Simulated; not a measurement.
# ReF7: a trial structure relaxed, part 2 of 3

Aim: relax ReF7 from this start, structure listed in a database for this formula (P-1, No. 2), and see where it ends.

DFT PBE, scalar-relativistic, plane waves, PAW.

## 3. The relaxation

Input file input.yaml:

```yaml
crystal:
  lattice:
    - [5.058293456, 0.0, 0.0]
    - [-2.0992378904, 4.6436201949, 0.0]
    - [-0.5043247756, -0.4154910431, 9.1254565489]
  atoms:
    - { symbol: Re, position: [0.13918916, 0.8696143, 0.75242043] }
    - { symbol: Re, position: [0.86081084, 0.1303857, 0.24757957] }
    - { symbol: F, position: [0.82564472, 0.58062757, 0.65308128] }
    - { symbol: F, position: [0.17435528, 0.41937243, 0.34691872] }
    - { symbol: F, position: [0.42899395, 0.15953103, 0.86403468] }
    - { symbol: F, position: [0.57100605, 0.84046897, 0.13596532] }
    - { symbol: F, position: [0.94365609, 0.72909055, 0.92176985] }
    - { symbol: F, position: [0.05634391, 0.27090945, 0.07823015] }
    - { symbol: F, position: [0.21661944, 0.15048393, 0.61148907] }
    - { symbol: F, position: [0.78338056, 0.84951607, 0.38851093] }
    - { symbol: F, position: [0.30297125, 0.63492502, 0.83809059] }
    - { symbol: F, position: [0.69702875, 0.36507498, 0.16190941] }
    - { symbol: F, position: [0.34650871, 0.78303436, 0.60977676] }
    - { symbol: F, position: [0.65349129, 0.21696564, 0.39022324] }
    - { symbol: F, position: [0.88691351, 0.05272107, 0.77714281] }
    - { symbol: F, position: [0.11308649, 0.94727893, 0.22285719] }
basis:
  ecutwfc: 420
kpoints:
  mp_grid: { grid: [6, 6, 4] }
hamiltonian:
  xc: pbe
scf:
  occupations: { method: gaussian, width: 0.02 }
output:
  forces: true
  stress: true
  eigenvalues: true
relax:
  adjacent_minimum: "off"
  f_tol: 0.01
  max_steps: 80
  cell: { stress_tol: 0.05 }
```

Command:

```sh
$ dft run input.yaml --threads 4 --pin off --max-ram 10240MiB --backend cpu --events-out ev --progress --plain --runs-dir out
```

What it wrote:

```text
Warning: RAYON_NUM_THREADS=4 ignored (pool sized by the plan → 4); use --threads N
Engine: dft, x86_64-unknown-linux-gnu
Pseudopotentials: kind: paw
Pseudopotential: Re, paw, valence charge 15, recommended cutoff 420 eV (normal), Re.paw
Pseudopotential: F, paw, valence charge 7, recommended cutoff 420 eV (normal), F.paw
Functional definition: PBE
  parameter kappa = 0.804
  parameter beta = 0.06672455060314922
  exchange = pbe_x(kappa = kappa, mu = beta*pi^2/3)
  correlation = pbe_c(beta = beta)
Crystal: 16 atoms, lattice volume = 214.346 Å³
Basis set: ecut = 420 eV, 4215 PW (Γ), exchange–correlation on 72×72×128 points (8 copies of the dense FFT grid, shifted against one another)
Bands: 80, of which v1, the nominal top of the filled ones, is band 64 counted from 1 (63 counted from 0)
Symmetry: 2 space group operations
Space group: P-1 (ITA 2), of the structure as read, at distance tolerance 6.0e-5 Å
k-points: 76 of 144
Non-local potential: Re, projectors of the file, l = 0: 3, l = 1: 2, l = 2: 2, l = 3: 1
Non-local potential: F, projectors of the file, l = 0: 2, l = 1: 2, l = 2: 1
PAW form: soft (Blöchl's): semilocal exchange-correlation on the pseudo side does not see the compensation charge
PAW one-centre angular grid: Re, 590 points (default); XC on 64 Gauss nodes
PAW one-centre angular grid: F, 110 points (default); XC on 64 Gauss nodes
Initial density: superposition of atomic densities (neutral atoms: chi_scale 0, normalization atom), corrected by the library's trained network
Initial wavefunctions: pseudopotential atomic-orbital guess
Functional: x = pbe(κ = 0.804, μ = 0.2195149727645171), c = pbe(β = 0.06672455060314922)
SCF iter   1: F=—  HF=-33047.713432 eV  |F-HF|=—  |Δ(HF+E_count)|=         —  Δρ=7.83e-3  dr2=9.82e-2  ethr=1.77e-3  ⟨swp⟩=6.3  Hψ=22620  notcnv=0  defer=236
preconditioner: auto → Resta (q_TF=auto, 2.504 Å⁻¹)  ε∞=4.2  [insulator: Δε(μ)=2.267 eV  Ē_g=15.051 eV  σ=0.020 eV  W_gap=1.00  n_scr=50 (ndim 8)  ℏωp=26.8 eV  f_vac=0.236  D(μ)=0.00/eV (n_scr^D=0)  ε∞_Penn≈4.2]
SCF iter   2: F=—  HF=-33047.706186 eV  |F-HF|=—  |Δ(HF+E_count)|=   7.25e-3  Δρ=5.04e-3  dr2=2.62e-2  ethr=7.67e-5  ⟨swp⟩=2.2  Hψ=9585  notcnv=0  defer=912
SCF iter   3: F=—  HF=-33047.702748 eV  |F-HF|=—  |Δ(HF+E_count)|=   3.44e-3  Δρ=2.25e-3  dr2=4.14e-3  ethr=2.04e-5  ⟨swp⟩=2.0  Hψ=8712  notcnv=0  defer=912
SCF iter   4: F=—  HF=-33047.703163 eV  |F-HF|=—  |Δ(HF+E_count)|=   4.15e-4  Δρ=5.62e-4  dr2=4.65e-4  ethr=3.23e-6  ⟨swp⟩=3.0  Hψ=10453  notcnv=0  defer=912
SCF iter   5: F=—  HF=-33047.703216 eV  |F-HF|=—  |Δ(HF+E_count)|=   5.27e-5  Δρ=2.46e-4  dr2=1.13e-4  ethr=3.63e-7  ⟨swp⟩=2.0  Hψ=8360  notcnv=0  defer=912
SCF iter   6: F=—  HF=-33047.703223 eV  |F-HF|=—  |Δ(HF+E_count)|=   7.28e-6  Δρ=5.93e-5  dr2=8.81e-6  ethr=8.79e-8  ⟨swp⟩=2.0  Hψ=8018  notcnv=0  defer=912
SCF iter   7: F=—  HF=-33047.703724 eV  |F-HF|=—  |Δ(HF+E_count)|=   5.01e-4  Δρ=5.00e-5  dr2=5.00e-6  ethr=6.88e-9  ⟨swp⟩=2.0  Hψ=8513  notcnv=0  defer=912
SCF iter   8: F=—  HF=-33047.703723 eV  |F-HF|=—  |Δ(HF+E_count)|=   4.28e-7  Δρ=1.41e-5  dr2=3.75e-7  ethr=3.91e-9  ⟨swp⟩=2.0  Hψ=8108  notcnv=0  defer=912
SCF iter   9: F=-33047.703724 eV  HF=-33047.703724 eV  |F-HF|=1.75e-9  |Δ(HF+E_count)|=   1.87e-7  Δρ=4.92e-6  dr2=4.97e-8  ethr=7.81e-11  ⟨swp⟩=11.6  Hψ=26817  notcnv=0
SCF 1 converged in 9 iterations: F = -33047.703724 eV  dr2 = 4.97e-8
relax step   1: F+E_penalty+E_count = -33047.70372357 eV  Δ(F+E_penalty+E_count) = +0.000e0 eV  max|allowed force component| = 1.098e-1 eV/Å  Δτ_max = 0.0000 Å  P = +1.906 GPa  Ω = 214.346 Å³  (9 SCF iters, dr2 threshold 1.00e-7 eV, accepted)
[... from here on, the SCF cycles and remarks between the steps are left out ...]
relax step   2: F+E_penalty+E_count = -33047.62665464 eV  Δ(F+E_penalty+E_count) = +7.707e-2 eV  max|allowed force component| = 1.224e-1 eV/Å  Δτ_max = 0.0962 Å  P = -0.956 GPa  Ω = 245.282 Å³  energy of the carried Pulay correction = -1.439e-1 eV  (9 SCF iters, dr2 threshold 1.60e-6 eV, accepted)
relax step   3: F+E_penalty+E_count = -33047.76036988 eV  Δ(F+E_penalty+E_count) = -1.337e-1 eV  max|allowed force component| = 4.410e-2 eV/Å  Δτ_max = 0.0489 Å  P = -0.060 GPa  Ω = 231.326 Å³  energy of the carried Pulay correction = -8.144e-2 eV  (7 SCF iters, dr2 threshold 1.60e-6 eV, accepted)
relax step   4: F+E_penalty+E_count = -33047.75672216 eV  Δ(F+E_penalty+E_count) = +3.648e-3 eV  max|allowed force component| = 1.514e-2 eV/Å  Δτ_max = 0.0067 Å  P = -0.014 GPa  Ω = 232.358 Å³  energy of the carried Pulay correction = -8.619e-2 eV  (6 SCF iters, dr2 threshold 1.22e-7 eV, accepted)
relax step   5: F+E_penalty+E_count = -33047.75630258 eV  Δ(F+E_penalty+E_count) = +4.196e-4 eV  max|allowed force component| = 1.003e-1 eV/Å  Δτ_max = 0.0137 Å  P = +0.007 GPa  Ω = 232.390 Å³  energy of the carried Pulay correction = -8.634e-2 eV  (8 SCF iters, dr2 threshold 1.43e-8 eV, rejected (line search))
relax step   6: F+E_penalty+E_count = -33047.75643947 eV  Δ(F+E_penalty+E_count) = +2.827e-4 eV  max|allowed force component| = 9.769e-3 eV/Å  Δτ_max = 0.0067 Å  P = +0.001 GPa  Ω = 232.507 Å³  energy of the carried Pulay correction = -8.688e-2 eV  (11 SCF iters, accepted)
relax step   7: F+E_penalty+E_count = -33047.75644570 eV  Δ(F+E_penalty+E_count) = -6.222e-6 eV  max|allowed force component| = 2.082e-2 eV/Å  Δτ_max = 0.0327 Å  P = +0.027 GPa  Ω = 232.744 Å³  energy of the carried Pulay correction = -8.796e-2 eV  (12 SCF iters, accepted)
relax step   8: F+E_penalty+E_count = -33047.75706785 eV  Δ(F+E_penalty+E_count) = -6.222e-4 eV  max|allowed force component| = 1.707e-2 eV/Å  Δτ_max = 0.0298 Å  P = +0.009 GPa  Ω = 232.741 Å³  energy of the carried Pulay correction = -8.795e-2 eV  (9 SCF iters, dr2 threshold 2.71e-8 eV, accepted)
relax step   9: F+E_penalty+E_count = -33047.75783423 eV  Δ(F+E_penalty+E_count) = -7.664e-4 eV  max|allowed force component| = 6.322e-3 eV/Å  Δτ_max = 0.0242 Å  P = +0.004 GPa  Ω = 232.647 Å³  energy of the carried Pulay correction = -8.752e-2 eV  (8 SCF iters, dr2 threshold 1.82e-8 eV, accepted)
relax step  10: F+E_penalty+E_count = -33047.90933029 eV  Δ(F+E_penalty+E_count) = -1.515e-1 eV  max|allowed force component| = 8.220e-3 eV/Å  Δτ_max = 0.0000 Å  P = +1.240 GPa  Ω = 232.647 Å³  stress off target by 1.32e0 GPa  SCF on the basis re-selected at this cell (its energy is not comparable with the rows above)  (9 SCF iters)
relax step  11: F+E_penalty+E_count = -33047.80904912 eV  Δ(F+E_penalty+E_count) = +1.003e-1 eV  max|allowed force component| = 1.813e-1 eV/Å  Δτ_max = 0.0887 Å  P = -0.068 GPa  Ω = 257.307 Å³  energy of the carried Pulay correction = -1.809e-1 eV  (9 SCF iters, dr2 threshold 1.60e-6 eV, accepted)
relax step  12: F+E_penalty+E_count = -33047.81101031 eV  Δ(F+E_penalty+E_count) = -1.961e-3 eV  max|allowed force component| = 1.183e-1 eV/Å  Δτ_max = 0.0338 Å  P = -0.342 GPa  Ω = 257.312 Å³  energy of the carried Pulay correction = -1.809e-1 eV  (6 SCF iters, dr2 threshold 1.60e-6 eV, accepted)
relax step  13: F+E_penalty+E_count = -33047.81930055 eV  Δ(F+E_penalty+E_count) = -8.290e-3 eV  max|allowed force component| = 6.646e-2 eV/Å  Δτ_max = 0.0290 Å  P = +0.042 GPa  Ω = 256.899 Å³  energy of the carried Pulay correction = -1.766e-1 eV  (7 SCF iters, dr2 threshold 1.07e-6 eV, accepted)
relax step  14: F+E_penalty+E_count = -33047.81974780 eV  Δ(F+E_penalty+E_count) = -4.472e-4 eV  max|allowed force component| = 1.419e-2 eV/Å  Δτ_max = 0.0087 Å  P = +0.003 GPa  Ω = 256.905 Å³  energy of the carried Pulay correction = -1.766e-1 eV  (6 SCF iters, dr2 threshold 2.76e-7 eV, accepted)
relax step  15: F+E_penalty+E_count = -33047.81952168 eV  Δ(F+E_penalty+E_count) = +2.261e-4 eV  max|allowed force component| = 3.976e-3 eV/Å  Δτ_max = 0.0072 Å  P = +0.006 GPa  Ω = 256.930 Å³  energy of the carried Pulay correction = -1.769e-1 eV  (8 SCF iters, dr2 threshold 1.26e-8 eV, accepted)
relax step  16: F+E_penalty+E_count = -33048.02656184 eV  Δ(F+E_penalty+E_count) = -2.070e-1 eV  max|allowed force component| = 7.697e-3 eV/Å  Δτ_max = 0.0000 Å  P = +0.478 GPa  Ω = 256.930 Å³  stress off target by 5.13e-1 GPa  SCF on the basis re-selected at this cell (its energy is not comparable with the rows above)  (9 SCF iters)
relax step  17: F+E_penalty+E_count = -33047.99422077 eV  Δ(F+E_penalty+E_count) = +3.234e-2 eV  max|allowed force component| = 3.131e-2 eV/Å  Δτ_max = 0.0269 Å  P = +0.338 GPa  Ω = 266.923 Å³  energy of the carried Pulay correction = -5.115e-2 eV  (7 SCF iters, dr2 threshold 6.57e-7 eV, accepted)
relax step  18: F+E_penalty+E_count = -33047.95718677 eV  Δ(F+E_penalty+E_count) = +3.703e-2 eV  max|allowed force component| = 9.256e-3 eV/Å  Δτ_max = 0.0296 Å  P = +0.027 GPa  Ω = 273.170 Å³  energy of the carried Pulay correction = -9.254e-2 eV  (7 SCF iters, dr2 threshold 3.43e-7 eV, accepted)
relax step  19: F+E_penalty+E_count = -33047.95154916 eV  Δ(F+E_penalty+E_count) = +5.638e-3 eV  max|allowed force component| = 3.828e-3 eV/Å  Δτ_max = 0.0093 Å  P = +0.007 GPa  Ω = 273.946 Å³  energy of the carried Pulay correction = -9.830e-2 eV  (9 SCF iters, dr2 threshold 6.33e-9 eV, accepted)
relax step  20: F+E_penalty+E_count = -33047.94923822 eV  Δ(F+E_penalty+E_count) = +2.311e-3 eV  max|allowed force component| = 5.744e-3 eV/Å  Δτ_max = 0.0060 Å  P = -0.001 GPa  Ω = 274.267 Å³  energy of the carried Pulay correction = -1.007e-1 eV  (10 SCF iters, accepted)
relax step  21: F+E_penalty+E_count = -33048.05951956 eV  Δ(F+E_penalty+E_count) = -1.103e-1 eV  max|allowed force component| = 6.352e-3 eV/Å  Δτ_max = 0.0000 Å  P = +0.204 GPa  Ω = 274.267 Å³  stress off target by 2.26e-1 GPa  SCF on the basis re-selected at this cell (its energy is not comparable with the rows above)  (9 SCF iters)
relax step  22: F+E_penalty+E_count = -33048.02914345 eV  Δ(F+E_penalty+E_count) = +3.038e-2 eV  max|allowed force component| = 2.458e-2 eV/Å  Δτ_max = 0.0483 Å  P = +0.083 GPa  Ω = 282.102 Å³  energy of the carried Pulay correction = -3.599e-2 eV  (9 SCF iters, dr2 threshold 1.27e-7 eV, accepted)
relax step  23: F+E_penalty+E_count = -33048.00768626 eV  Δ(F+E_penalty+E_count) = +2.146e-2 eV  max|allowed force component| = 6.239e-2 eV/Å  Δτ_max = 0.0218 Å  P = -0.024 GPa  Ω = 285.960 Å³  energy of the carried Pulay correction = -5.718e-2 eV  (9 SCF iters, dr2 threshold 4.80e-8 eV, rejected (line search))
relax step  24: F+E_penalty+E_count = -33048.01901792 eV  Δ(F+E_penalty+E_count) = +1.013e-2 eV  max|allowed force component| = 4.847e-3 eV/Å  Δτ_max = 0.0085 Å  P = +0.017 GPa  Ω = 284.133 Å³  energy of the carried Pulay correction = -4.683e-2 eV  (12 SCF iters, accepted)
relax step  25: F+E_penalty+E_count = -33048.01361677 eV  Δ(F+E_penalty+E_count) = +5.401e-3 eV  max|allowed force component| = 2.202e-3 eV/Å  Δτ_max = 0.0078 Å  P = -0.000 GPa  Ω = 285.116 Å³  energy of the carried Pulay correction = -5.232e-2 eV  (10 SCF iters, accepted)
relax step  26: F+E_penalty+E_count = -33048.06886960 eV  Δ(F+E_penalty+E_count) = -5.525e-2 eV  max|allowed force component| = 2.501e-3 eV/Å  Δτ_max = 0.0000 Å  P = +0.099 GPa  Ω = 285.116 Å³  stress off target by 1.15e-1 GPa  SCF on the basis re-selected at this cell (its energy is not comparable with the rows above)  (8 SCF iters)
relax step  27: F+E_penalty+E_count = -33048.04781199 eV  Δ(F+E_penalty+E_count) = +2.106e-2 eV  max|allowed force component| = 7.475e-3 eV/Å  Δτ_max = 0.0433 Å  P = +0.011 GPa  Ω = 290.533 Å³  energy of the carried Pulay correction = -2.296e-2 eV  (9 SCF iters, dr2 threshold 3.33e-8 eV, accepted)
relax step  28: F+E_penalty+E_count = -33048.07185052 eV  Δ(F+E_penalty+E_count) = -2.404e-2 eV  max|allowed force component| = 7.507e-3 eV/Å  Δτ_max = 0.0000 Å  P = +0.053 GPa  Ω = 290.533 Å³  stress off target by 9.15e-2 GPa  SCF on the basis re-selected at this cell (its energy is not comparable with the rows above)  (7 SCF iters)
relax step  29: F+E_penalty+E_count = -33048.05555513 eV  Δ(F+E_penalty+E_count) = +1.630e-2 eV  max|allowed force component| = 1.164e-2 eV/Å  Δτ_max = 0.0352 Å  P = -0.010 GPa  Ω = 294.759 Å³  energy of the carried Pulay correction = -1.716e-2 eV  (9 SCF iters, dr2 threshold 2.09e-8 eV, accepted)
relax step  30: F+E_penalty+E_count = -33048.05329279 eV  Δ(F+E_penalty+E_count) = +2.262e-3 eV  max|allowed force component| = 3.781e-3 eV/Å  Δτ_max = 0.0078 Å  P = -0.007 GPa  Ω = 295.288 Å³  energy of the carried Pulay correction = -1.946e-2 eV  (7 SCF iters, dr2 threshold 8.46e-9 eV, accepted)
relax step  31: F+E_penalty+E_count = -33048.07328948 eV  Δ(F+E_penalty+E_count) = -2.000e-2 eV  max|allowed force component| = 3.795e-3 eV/Å  Δτ_max = 0.0000 Å  P = +0.027 GPa  Ω = 295.288 Å³  stress off target by 4.54e-2 GPa  SCF on the basis re-selected at this cell (its energy is not comparable with the rows above)  (7 SCF iters)
basis re-selected at this cell: Δ(F+E_penalty+E_count) = -2.000e-2 eV, ΔP = +0.035 GPa vs the last step (what re-selecting the basis moved, of the pressure what is left beyond the Pulay correction that the steps carried, after the strain that the cell walked since its last selection, with what the two solves' SCF thresholds leave and, on support functions, any second-order correction that the steps lacked; it is no measure of the basis error at this ecutwfc). This SCF's stress stands 4.54e-2 GPa from its target on what of the cell is left free (relax.cell.stress_tol is 5.00e-2 GPa) and its largest allowed force component is 3.79e-3 eV/Å (relax.f_tol is 1.00e-2 eV/Å): within both
SCF converged after 7 iterations
Free energy (F): -33048.073289 eV
Harris-Foulkes:  -33048.073289 eV  (|F-HF|=7.28e-12)
Internal energy: -33048.073289 eV  (E = F + TS)
E sigma→0 (E₀):  -33048.073289 eV
Fermi energy:    -0.620790 eV
--- Per-component energies (eV) ---
  E_band       = -1929.072850
  E_kinetic    = 3933.348931
  E_local      = -17277.996055  (includes V_loc(G=0)·N_el)
  E_nonlocal   = 1110.071599
  E_hartree    = 6760.440206
  E_xc         = -1909.544927
  E_vxc        = -2018.804668  (∫ρ·V_xc dr)
  E_paw        = -20113.019716  (= ΣΔE_a)
  E_vpaw       = -1196.601933  (= ΣTr[D̂ρ^β])
  E_aug_tail   = 0.028419  (compensation charges beyond the density's cutoff)
  E_ewald      = -5551.401746
  E_smearing   = -0.000000  (= −TS)
  E_closure    = -0.000000  (closes the sum)
  Σ components = -33048.073289   (vs F -33048.073289, Δ=0.00e0)
--- Forces (eV/Å), atoms counted from 1 ---
  atom   1  Re     0.00375337     0.00373539     0.00379458
  atom   2  Re    -0.00375337    -0.00373539    -0.00379458
  atom   3  F     -0.00081870    -0.00039967    -0.00050176
  atom   4  F      0.00081870     0.00039967     0.00050176
  atom   5  F      0.00061432     0.00110952     0.00115495
  atom   6  F     -0.00061432    -0.00110952    -0.00115495
  atom   7  F     -0.00120256    -0.00049939    -0.00144658
  atom   8  F      0.00120256     0.00049939     0.00144658
  atom   9  F     -0.00055060    -0.00135552    -0.00189374
  atom  10  F      0.00055060     0.00135552     0.00189374
  atom  11  F     -0.00051044    -0.00138049    -0.00116234
  atom  12  F      0.00051044     0.00138049     0.00116234
  atom  13  F     -0.00202329     0.00030230     0.00038544
  atom  14  F      0.00202329    -0.00030230    -0.00038544
  atom  15  F     -0.00058129    -0.00168858    -0.00003690
  atom  16  F      0.00058129     0.00168858     0.00003690
  max |Σ_I F_I| component: 0.00e0 eV/Å
--- Stress (GPa, compression-positive) ---
        0.021013       0.015644       0.011811
        0.015644       0.026358      -0.000980
        0.011811      -0.000980       0.034840
  P = ⅓ Tr σ = 0.0274 GPa (0.274 kbar)
--- Band table (eV; the first three rows and the last of 76) ---
  k-point 0: bands = ["-84.0922", "-84.0922", "-45.9714", "-45.9714", "-45.7867", "-45.7867", "-45.7848", "-45.7848", "-24.2480", "-24.2361", "-23.7753", "-23.7611", "-23.3439", "-23.3395", "-22.6687", "-22.6451", "-22.6415", "-22.6327", "-22.6229", "-22.6159", "-22.6076", "-22.6063", "-7.8523", "-7.8341", "-7.2031", "-7.1903", "-7.1725", "-7.1296", "-7.0335", "-7.0025", "-6.9949", "-6.9629", "-6.7502", "-6.6102", "-5.0979", "-5.0955", "-5.0137", "-4.9973", "-4.9364", "-4.8551", "-4.3552", "-4.2383", "-4.2235", "-4.2068", "-4.1650", "-4.1612", "-4.1344", "-4.1258", "-3.9892", "-3.8871", "-3.4355", "-3.4264", "-3.4122", "-3.3630", "-3.2974", "-3.2491", "-3.2212", "-3.1982", "-2.6207", "-2.5257", "-2.5049", "-2.4946", "-1.6570", "-1.6450", "0.3885", "0.4043", "0.4259", "0.4623", "3.3466", "3.3506", "3.3716", "3.4424", "5.4014", "5.4357", "6.2587", "8.0175", "8.1325", "11.5161", "11.5993", "11.8170"]
[... 3 lines left out ...]
--- Relaxed structure (25 steps of the walk, 23 accepted, 6 SCFs on fresh bases) ---
  F+E_penalty+E_count = -33048.07328948 eV   max|allowed force component| = 3.795e-3 eV/Å   (the final SCF, on the basis selected at the relaxed cell)
  cell:  # Å, volume = 295.2876 Å³
    - [5.649034195401167, 0.025046321368064773, 0.03559315582656859]
    - [-2.3214076299804747, 5.152755510448369, -0.028516058860591727]
    - [-0.5010683247733415, -0.4914837891862168, 10.12245530274524]
  atoms:
    - { symbol: Re, position: [0.13764497014907867, 0.874373168088136, 0.7531203878770455] }
    - { symbol: Re, position: [0.8623550298509213, 0.1256268319118638, 0.24687961212295415] }
    - { symbol: F, position: [0.8734703871018823, 0.6178912277645792, 0.6540104921844314] }
    - { symbol: F, position: [0.12652961289811765, 0.3821087722354208, 0.34598950781556875] }
    - { symbol: F, position: [0.39813490496599946, 0.13201633278869362, 0.8534958798005484] }
    - { symbol: F, position: [0.6018650950340004, 0.8679836672113063, 0.14650412019945133] }
    - { symbol: F, position: [0.956617498930691, 0.7400477991470586, 0.9038347197710739] }
    - { symbol: F, position: [0.04338250106930884, 0.2599522008529413, 0.09616528022892581] }
    - { symbol: F, position: [0.1886937356185443, 0.11773660723203028, 0.6228250280904032] }
    - { symbol: F, position: [0.8113062643814557, 0.8822633927679697, 0.37717497190959676] }
    - { symbol: F, position: [0.26821233915239706, 0.6448994756003931, 0.8243618556492559] }
    - { symbol: F, position: [0.7317876608476028, 0.3551005243996065, 0.17563814435074376] }
    - { symbol: F, position: [0.36138507299707057, 0.8296253459508587, 0.6327281516803764] }
    - { symbol: F, position: [0.6386149270029294, 0.1703746540491416, 0.36727184831962356] }
    - { symbol: F, position: [0.913717699776396, 0.04034435272632156, 0.7815982515703183] }
    - { symbol: F, position: [0.08628230022360406, 0.9596556472736784, 0.2184017484296814] }
```

Run time: 7 min. Hardware: 4 threads of Intel Xeon 6975P-C (Granite Rapids), shared host; peak memory 1.6 GiB.

Relaxation path:

| step | energy from step 1 (eV/cell) | largest force component (eV/Å) | pressure (GPa) | volume (Å³) |
| --- | --- | --- | --- | --- |
| 1 | 0.0000 | 0.1098 | 1.91 | 214.35 |
| 2 | 0.0771 | 0.1224 | -0.96 | 245.28 |
| 3 | -0.0566 | 0.0441 | -0.06 | 231.33 |
| 4 | -0.0530 | 0.0151 | -0.01 | 232.36 |
| 5 | -0.0526 | 0.1003 | 0.01 | 232.39 |
| 6 | -0.0527 | 0.0098 | 0.00 | 232.51 |
| 7 | -0.0527 | 0.0208 | 0.03 | 232.74 |
| 8 | -0.0533 | 0.0171 | 0.01 | 232.74 |
| 9 | -0.0541 | 0.0063 | 0.00 | 232.65 |
| 10 | -0.2056 | 0.0082 | 1.24 | 232.65 |
| 11 | -0.1053 | 0.1813 | -0.07 | 257.31 |
| 12 | -0.1073 | 0.1183 | -0.34 | 257.31 |
| 13 | -0.1156 | 0.0665 | 0.04 | 256.90 |
| 14 | -0.1160 | 0.0142 | 0.00 | 256.90 |
| 15 | -0.1158 | 0.0040 | 0.01 | 256.93 |
| 16 | -0.3228 | 0.0077 | 0.48 | 256.93 |
| 17 | -0.2905 | 0.0313 | 0.34 | 266.92 |
| 18 | -0.2535 | 0.0093 | 0.03 | 273.17 |
| 19 | -0.2478 | 0.0038 | 0.01 | 273.95 |
| 20 | -0.2455 | 0.0057 | 0.00 | 274.27 |
| 21 | -0.3558 | 0.0064 | 0.20 | 274.27 |
| 22 | -0.3254 | 0.0246 | 0.08 | 282.10 |
| 23 | -0.3040 | 0.0624 | -0.02 | 285.96 |
| 24 | -0.3153 | 0.0048 | 0.02 | 284.13 |
| 25 | -0.3099 | 0.0022 | 0.00 | 285.12 |
| 26 | -0.3651 | 0.0025 | 0.10 | 285.12 |
| 27 | -0.3441 | 0.0075 | 0.01 | 290.53 |
| 28 | -0.3681 | 0.0075 | 0.05 | 290.53 |
| 29 | -0.3518 | 0.0116 | -0.01 | 294.76 |
| 30 | -0.3496 | 0.0038 | -0.01 | 295.29 |
| 31 | -0.3696 | 0.0038 | 0.03 | 295.29 |

Step 1 is the start. Steps 10, 16, 21, 26, 28, 31 each repeat the geometry before them on a plane-wave basis chosen anew, so the energy can jump there without any move. Steps 5, 23 were tried and not accepted. The walk judges its steps with a correction for the finite basis (Pulay term) that this column leaves out, so accepted steps can climb here and lower ones be refused.

|  | before | after | change |
| --- | --- | --- | --- |
| a (Å) | 5.058 | 5.649 | +11.7 % |
| b (Å) | 5.096 | 5.652 | +10.9 % |
| c (Å) | 9.149 | 10.147 | +10.9 % |
| α (°) | 91.07 | 91.66 | +0.6 % |
| β (°) | 93.16 | 92.48 | -0.7 % |
| γ (°) | 114.33 | 114.00 | -0.3 % |
| volume (Å³/atom) | 13.40 | 18.46 | +37.8 % |
| shortest distance (Å) | 1.835 | 1.834 | -0.1 % |
| space group (0.01 Å) | P-1 | P-1 | same |

The end holds layers, chains or molecules that no bond joins, and this functional has no dispersion term, so the space between them comes out too large.

The run keeps the 2 symmetry operations of the start, so it could not have lowered the symmetry.

[end of part 2 of 3]
